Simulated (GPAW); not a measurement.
Input of a GPAW 26.7.0 run:

Contents of run.py:

```python
from ase import Atoms
from ase.filters import FrechetCellFilter
from ase.io import write
from ase.optimize import BFGS
from ase.units import GPa
from gpaw import GPAW, PW, setup_paths

setup_paths.insert(0, '.')

atoms = Atoms(['Ag', 'Ti', 'Ti', 'Ti'],
              cell=[[4.098807, 0.0, 0.0],
                    [0.0, 4.098807, 0.0],
                    [0.0, 0.0, 4.098807]],
              scaled_positions=[[0.0, 0.0, 0.0],
                                [0.0, 0.5, 0.5],
                                [0.5, 0.0, 0.5],
                                [0.5, 0.5, 0.0]],
              pbc=True)

calc = GPAW(mode=PW(600),
            xc='PBEsol',
            kpts={'size': (6, 6, 6), 'gamma': True},
            occupations={'name': 'fermi-dirac', 'width': 0.05},
            nbands=48,
            convergence={'density': 1e-05, 'forces': 0.0001},
            maxiter=150,
            txt='gpaw.txt')
atoms.calc = calc
opt = BFGS(FrechetCellFilter(atoms, scalar_pressure=5 * GPa), trajectory='relax.traj', logfile='-')
done = opt.run(fmax=0.02, steps=60)
calc.write('gs.gpw')
write('result.traj', atoms)
print('Converged:', done)
print('Cell:', atoms.cell.cellpar().round(4))
print('Volume:', round(atoms.get_volume(), 4))
print(atoms.get_scaled_positions().round(5))
```

Potentials or basis: PAW data sets generated in the run's folder for this functional, pw.

Run with:

```sh
$ gpaw-setup -f PBEsol Ag Ti
$ OMP_NUM_THREADS=1 python run.py
```

(1) What does it give for the band gap on the k mesh?

(2) Predict the relaxed cell.

Results:

(1) none (metal or under the smearing width).

(2) a = 3.986 Å, b = 3.986 Å, c = 3.986 Å, α = 90.00°, β = 90.00°, γ = 90.00°.

Caveat: the real-space grid changes only in steps as the cell moves.

The PBEsol cell relaxation behind this (4 atoms in its input) took 2.8 min of wall time on one thread of Arm Neoverse V2. The host was shared with other jobs, which can slow a run.
